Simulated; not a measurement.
# GeH3O (doublet): wB97M-V, B2PLYP, RPA-PBE over vertical spin and charge gaps and displaced geometries, cc-pVDZ, part 2 of 2

Gaussian basis; cc-pVDZ, all electrons in the functionals, frozen cores in the correlation of double hybrids and RPA. Earlier steps stand in the parts before.

**12. B2PLYP, displaced geometry v1**

in.yaml

```yaml
crystal:
  periodic: [false, false, false]
  atoms:
    - {symbol: Ge, position_ang: [0.002913, 0.002597, 0.301943]}
    - {symbol: O, position_ang: [-0.015164, -0.013546, -1.504057]}
    - {symbol: H, position_ang: [1.554688, 0.045879, 0.563736]}
    - {symbol: H, position_ang: [-0.740859, 1.253125, 0.800904]}
    - {symbol: H, position_ang: [-0.783051, -1.271149, 0.749414]}
basis:
  gaussian: {orbitals: cc-pVDZ}
magnetization: {spin_polarized: true, initial_magnetization: 1}
hamiltonian: {xc: {name: B2PLYP}}
correlation: {electrons: outside_noble_gas}
```

The run is started by

```
> dft run in.yaml --threads 1 --pin off --events-out ev --progress --plain --max-ram 2393MiB
```

The program printed, cut to the lines that bear on the results:

```text
Functional definition: B2PLYP
  name "B2PLYP"
  cite "Grimme, J. Chem. Phys. 124, 034108 (2006) doi:10.1063/1.2148954"
  cite "Becke, Phys. Rev. A 38, 3098 (1988) doi:10.1103/PhysRevA.38.3098"
  cite "Lee, Yang & Parr, Phys. Rev. B 37, 785 (1988) doi:10.1103/PhysRevB.37.785"
[...]
584 factors; integrals over basis functions are off by at most 9.4e-4 eV
[...]
mean field -58595.56152470 eV, -2153.3471685346 hartree, gradient 7.5e-8 eV, S^2 0.754571; 2 other end points of the search recorded, 0 dependent functions left out
15 core orbitals not correlated: weight in the atoms' cores, before any rotation towards them, 0.990 or more for the frozen orbitals, at most 0.009 for the correlated occupied ones
reference -58595.56165383 eV, -2153.3471732801 hartree; 7, 6 occupied and 34, 35 virtual orbitals, 584 factors
second order -8.11712120 eV of doubles, -0.00000000 eV of singles
Total energy: -58597.75327656 eV, -2153.4277139297 hartree
```

Run time: 4.1 s. Hardware: 1 thread of Intel Xeon 6975P-C, shared host.

From the report: ⟨S²⟩ of the determinant 0.755 (pure doublet: 0.75).

From charge 0, doublet: +4.3 kJ/mol.

**13. B2PLYP, displaced geometry v2**

in.yaml

```yaml
crystal:
  periodic: [false, false, false]
  atoms:
    - {symbol: Ge, position_ang: [0.032591, 0.000758, 0.296907]}
    - {symbol: O, position_ang: [-0.149527, 0.009130, -1.486347]}
    - {symbol: H, position_ang: [1.448981, -0.023178, 0.615879]}
    - {symbol: H, position_ang: [-0.660680, 1.191613, 0.841458]}
    - {symbol: H, position_ang: [-0.763547, -1.367974, 0.738575]}
basis:
  gaussian: {orbitals: cc-pVDZ}
magnetization: {spin_polarized: true, initial_magnetization: 1}
hamiltonian: {xc: {name: B2PLYP}}
correlation: {electrons: outside_noble_gas}
```

Same command.

The program printed, cut to the lines that bear on the results:

```text
Functional definition: B2PLYP
  name "B2PLYP"
  cite "Grimme, J. Chem. Phys. 124, 034108 (2006) doi:10.1063/1.2148954"
  cite "Becke, Phys. Rev. A 38, 3098 (1988) doi:10.1103/PhysRevA.38.3098"
  cite "Lee, Yang & Parr, Phys. Rev. B 37, 785 (1988) doi:10.1103/PhysRevB.37.785"
[...]
584 factors; integrals over basis functions are off by at most 1.0e-3 eV
[...]
mean field -58595.41959665 eV, -2153.3419527752 hartree, gradient 2.3e-6 eV, S^2 0.755042; 2 other end points of the search recorded, 0 dependent functions left out
15 core orbitals not correlated: weight in the atoms' cores, before any rotation towards them, 0.989 or more for the frozen orbitals, at most 0.010 for the correlated occupied ones
reference -58595.41972514 eV, -2153.3419574968 hartree; 7, 6 occupied and 34, 35 virtual orbitals, 584 factors
second order -8.09709960 eV of doubles, -0.00000000 eV of singles
Total energy: -58597.60594203 eV, -2153.4222994857 hartree
```

Run time: 3 s. Hardware: 1 thread of Intel Xeon 6975P-C, shared host.

From the report: ⟨S²⟩ of the determinant 0.755 (pure doublet: 0.75).

From charge 0, doublet: +18.5 kJ/mol.

**14. RPA-PBE, charge 0, doublet**

in.yaml

```yaml
crystal:
  periodic: [false, false, false]
  atoms:
    - {symbol: Ge, position_ang: [0.001596, 0.000000, 0.298312]}
    - {symbol: O, position_ang: [-0.015648, -0.000001, -1.496535]}
    - {symbol: H, position_ang: [1.506240, 0.000114, 0.613871]}
    - {symbol: H, position_ang: [-0.686530, 1.270175, 0.821236]}
    - {symbol: H, position_ang: [-0.686338, -1.270279, 0.821236]}
basis:
  gaussian: {orbitals: cc-pVDZ}
magnetization: {spin_polarized: true, initial_magnetization: 1}
hamiltonian: {xc: {name: PBE}}
correlation: {method: rpa, electrons: outside_noble_gas}
```

Same command.

The program printed, cut to the lines that bear on the results:

```text
Functional definition: PBE
  name "PBE"
  cite "Perdew, Burke & Ernzerhof, Phys. Rev. Lett. 77, 3865 (1996) doi:10.1103/PhysRevLett.77.3865"
  parent pbe
[...]
584 factors; integrals over basis functions are off by at most 9.9e-4 eV
[...]
mean field -58600.04804217 eV, -2153.5120450104 hartree, gradient 7.2e-6 eV, S^2 0.752898; 6 other end points of the search recorded, 0 dependent functions left out
15 core orbitals not correlated: weight in the atoms' cores, before any rotation towards them, 0.985 or more for the frozen orbitals, at most 0.013 for the correlated occupied ones
reference -58554.94630151 eV, -2151.8545866124 hartree; 7, 6 occupied and 34, 35 virtual orbitals, 584 factors
Total energy: -58567.39342746 eV, -2152.3120100541 hartree
```

Wall time 4.2 s (1 thread of Intel Xeon 6975P-C, shared host).

From the report: ⟨S²⟩ of the determinant 0.753 (pure doublet: 0.75).

**15. RPA-PBE, charge 0, quartet**

Changes to in.yaml since step 14:

```diff
@@ -10,3 +10,3 @@
   gaussian: {orbitals: cc-pVDZ}
-magnetization: {spin_polarized: true, initial_magnetization: 1}
+magnetization: {spin_polarized: true, initial_magnetization: 3}
 hamiltonian: {xc: {name: PBE}}
```

Same command.

The program printed, cut to the lines that bear on the results:

```text
Functional definition: PBE
  name "PBE"
  cite "Perdew, Burke & Ernzerhof, Phys. Rev. Lett. 77, 3865 (1996) doi:10.1103/PhysRevLett.77.3865"
  parent pbe
[...]
584 factors; integrals over basis functions are off by at most 9.9e-4 eV
[...]
mean field -58594.21016236 eV, -2153.2975068847 hartree, gradient 6.4e-6 eV, S^2 3.755205; 3 other end points of the search recorded, 0 dependent functions left out
15 core orbitals not correlated: weight in the atoms' cores, before any rotation towards them, 0.967 or more for the frozen orbitals, at most 0.030 for the correlated occupied ones
reference -58547.77127581 eV, -2151.5909092814 hartree; 8, 5 occupied and 33, 36 virtual orbitals, 584 factors
Total energy: -58561.12760845 eV, -2152.0817454526 hartree
```

Run time: 2.2 s. Hardware: 1 thread of Intel Xeon 6975P-C, shared host.

From the report: ⟨S²⟩ of the determinant 3.755 (pure quartet: 3.75).

From charge 0, doublet: +604.6 kJ/mol.

**16. RPA-PBE, charge 1, singlet**

Changes to in.yaml since step 15:

```diff
@@ -10,3 +10,4 @@
   gaussian: {orbitals: cc-pVDZ}
-magnetization: {spin_polarized: true, initial_magnetization: 3}
+total_charge: 1
+magnetization: {spin_polarized: true, initial_magnetization: 0}
 hamiltonian: {xc: {name: PBE}}
```

The command is unchanged.

The program printed, cut to the lines that bear on the results:

```text
Functional definition: PBE
  name "PBE"
  cite "Perdew, Burke & Ernzerhof, Phys. Rev. Lett. 77, 3865 (1996) doi:10.1103/PhysRevLett.77.3865"
  parent pbe
[...]
582 factors; integrals over basis functions are off by at most 9.9e-4 eV
[...]
mean field -58589.38144557 eV, -2153.1200548155 hartree, gradient 1.2e-8 eV, S^2 1.005056; 17 other end points of the search recorded, 0 dependent functions left out
15 core orbitals not correlated: weight in the atoms' cores, before any rotation towards them, 0.983 or more for the frozen orbitals, at most 0.015 for the correlated occupied ones
reference -58543.02860508 eV, -2151.4166193467 hartree; 6, 6 occupied and 35, 35 virtual orbitals, 582 factors
Total energy: -58556.46772820 eV, -2151.9104980120 hartree
```

It took 14 s on 1 thread of Intel Xeon 6975P-C, shared host.

From the report: ⟨S²⟩ of the determinant 1.005 (pure singlet: 0.00). The determinant is far from a pure spin state, so its energy mixes those of several spin states (harmless only where they are near-degenerate, as at dissociation).

From charge 0, doublet: +1054.2 kJ/mol.

**17. RPA-PBE, charge 1, triplet**

Changes to in.yaml since step 16:

```diff
@@ -11,3 +11,3 @@
 total_charge: 1
-magnetization: {spin_polarized: true, initial_magnetization: 0}
+magnetization: {spin_polarized: true, initial_magnetization: 2}
 hamiltonian: {xc: {name: PBE}}
```

Launched as before.

The program printed, cut to the lines that bear on the results:

```text
Functional definition: PBE
  name "PBE"
  cite "Perdew, Burke & Ernzerhof, Phys. Rev. Lett. 77, 3865 (1996) doi:10.1103/PhysRevLett.77.3865"
  parent pbe
[...]
582 factors; integrals over basis functions are off by at most 9.9e-4 eV
[...]
mean field -58589.80226720 eV, -2153.1355197253 hartree, gradient 1.8e-6 eV, S^2 2.009797; 0 other end points of the search recorded, 0 dependent functions left out
15 core orbitals not correlated: weight in the atoms' cores, before any rotation towards them, 0.974 or more for the frozen orbitals, at most 0.024 for the correlated occupied ones
reference -58544.05308774 eV, -2151.4542683899 hartree; 7, 5 occupied and 34, 36 virtual orbitals, 582 factors
Total energy: -58556.95429640 eV, -2151.9283790636 hartree
```

It took 1.3 s on 1 thread of Intel Xeon 6975P-C, shared host.

From the report: ⟨S²⟩ of the determinant 2.010 (pure triplet: 2.00).

From charge 0, doublet: +1007.2 kJ/mol.

**18. RPA-PBE, displaced geometry v1**

in.yaml

```yaml
crystal:
  periodic: [false, false, false]
  atoms:
    - {symbol: Ge, position_ang: [0.002913, 0.002597, 0.301943]}
    - {symbol: O, position_ang: [-0.015164, -0.013546, -1.504057]}
    - {symbol: H, position_ang: [1.554688, 0.045879, 0.563736]}
    - {symbol: H, position_ang: [-0.740859, 1.253125, 0.800904]}
    - {symbol: H, position_ang: [-0.783051, -1.271149, 0.749414]}
basis:
  gaussian: {orbitals: cc-pVDZ}
magnetization: {spin_polarized: true, initial_magnetization: 1}
hamiltonian: {xc: {name: PBE}}
correlation: {method: rpa, electrons: outside_noble_gas}
```

Same command.

The program printed, cut to the lines that bear on the results:

```text
Functional definition: PBE
  name "PBE"
  cite "Perdew, Burke & Ernzerhof, Phys. Rev. Lett. 77, 3865 (1996) doi:10.1103/PhysRevLett.77.3865"
  parent pbe
[...]
584 factors; integrals over basis functions are off by at most 9.4e-4 eV
[...]
mean field -58600.01286650 eV, -2153.5107523284 hartree, gradient 3.4e-6 eV, S^2 0.752865; 4 other end points of the search recorded, 0 dependent functions left out
15 core orbitals not correlated: weight in the atoms' cores, before any rotation towards them, 0.987 or more for the frozen orbitals, at most 0.011 for the correlated occupied ones
reference -58554.92496702 eV, -2151.8538025842 hartree; 7, 6 occupied and 34, 35 virtual orbitals, 584 factors
Total energy: -58567.36658107 eV, -2152.3110234673 hartree
```

Run time: 3.2 s. Hardware: 1 thread of Intel Xeon 6975P-C, shared host.

From the report: ⟨S²⟩ of the determinant 0.753 (pure doublet: 0.75).

From charge 0, doublet: +2.6 kJ/mol.

**19. RPA-PBE, displaced geometry v2**

in.yaml

```yaml
crystal:
  periodic: [false, false, false]
  atoms:
    - {symbol: Ge, position_ang: [0.032591, 0.000758, 0.296907]}
    - {symbol: O, position_ang: [-0.149527, 0.009130, -1.486347]}
    - {symbol: H, position_ang: [1.448981, -0.023178, 0.615879]}
    - {symbol: H, position_ang: [-0.660680, 1.191613, 0.841458]}
    - {symbol: H, position_ang: [-0.763547, -1.367974, 0.738575]}
basis:
  gaussian: {orbitals: cc-pVDZ}
magnetization: {spin_polarized: true, initial_magnetization: 1}
hamiltonian: {xc: {name: PBE}}
correlation: {method: rpa, electrons: outside_noble_gas}
```

Same command.

The program printed, cut to the lines that bear on the results:

```text
Functional definition: PBE
  name "PBE"
  cite "Perdew, Burke & Ernzerhof, Phys. Rev. Lett. 77, 3865 (1996) doi:10.1103/PhysRevLett.77.3865"
  parent pbe
[...]
584 factors; integrals over basis functions are off by at most 1.0e-3 eV
[...]
mean field -58599.85433643 eV, -2153.5049264560 hartree, gradient 2.1e-6 eV, S^2 0.753245; 5 other end points of the search recorded, 0 dependent functions left out
15 core orbitals not correlated: weight in the atoms' cores, before any rotation towards them, 0.986 or more for the frozen orbitals, at most 0.012 for the correlated occupied ones
reference -58554.73932176 eV, -2151.8469802468 hartree; 7, 6 occupied and 34, 35 virtual orbitals, 584 factors
Total energy: -58567.19212984 eV, -2152.3046125029 hartree
```

Wall time 3.7 s (1 thread of Intel Xeon 6975P-C, shared host).

From the report: ⟨S²⟩ of the determinant 0.753 (pure doublet: 0.75).

From charge 0, doublet: +19.4 kJ/mol.

**20. Against the wave-function levels**

The yardstick is UCCSDT(Q), where the cluster series has nearly closed. It comes from earlier runs at the same points. Energies in kJ/mol, counted from charge 0, doublet; blanks weren't run or aren't comparable.

| level | doublet to quartet | ionisation to the singlet cation | ionisation to the triplet cation | displacement v1 | displacement v2 |
| --- | --- | --- | --- | --- | --- |
| UCCSDT(Q) | 624.4 |  | 1018.4 | 3.9 | 19.1 |
| wB97M-V | 624.8 | 1105.2 | 1039.7 | 4.7 | 17.9 |
| B2PLYP | 626.7 | 1091.9 | 1033.6 | 4.3 | 18.5 |
| RPA-PBE | 604.6 | 1054.2 | 1007.2 | 2.6 | 19.4 |

Largest miss and mean time a point (UCCSDT(Q) took 55 s a point; shared hosts):

| level | largest miss (kJ/mol) | where | time a point |
| --- | --- | --- | --- |
| wB97M-V | +21.3 | ionisation to the triplet cation | 12 s |
| B2PLYP | +15.2 | ionisation to the triplet cation | 4.1 s |
| RPA-PBE | -19.8 | doublet to quartet | 4.7 s |

**21. Results**

What follows sums up all 2 parts.

| quantity | value |
| --- | --- |
| doublet to quartet, UCCSDT(Q) | 624.4 kJ/mol |
| ionisation to the triplet cation, UCCSDT(Q) | 1018.4 kJ/mol |
| displacement v1, UCCSDT(Q) | 3.9 kJ/mol |
| displacement v2, UCCSDT(Q) | 19.1 kJ/mol |
| largest miss, wB97M-V | +21.3 kJ/mol (ionisation to the triplet cation) |
| largest miss, B2PLYP | +15.2 kJ/mol (ionisation to the triplet cation) |
| largest miss, RPA-PBE | -19.8 kJ/mol (doublet to quartet) |

Misses are known at 4 of 5 points at best, and only functionals with that many are ranked. Of the functionals, B2PLYP keep the smallest largest miss at the points compared (at most 15.2 kJ/mol) and wB97M-V strays most (21.3 kJ/mol, at ionisation to the triplet cation). wB97M-V, B2PLYP, RPA-PBE clearly break the spin symmetry at some points (⟨S²⟩ up to 1.02 above the pure value), so energy there is bought with a mixed spin. Functionals and the yardstick converge differently with the basis, so part of each miss in cc-pVDZ is the basis.
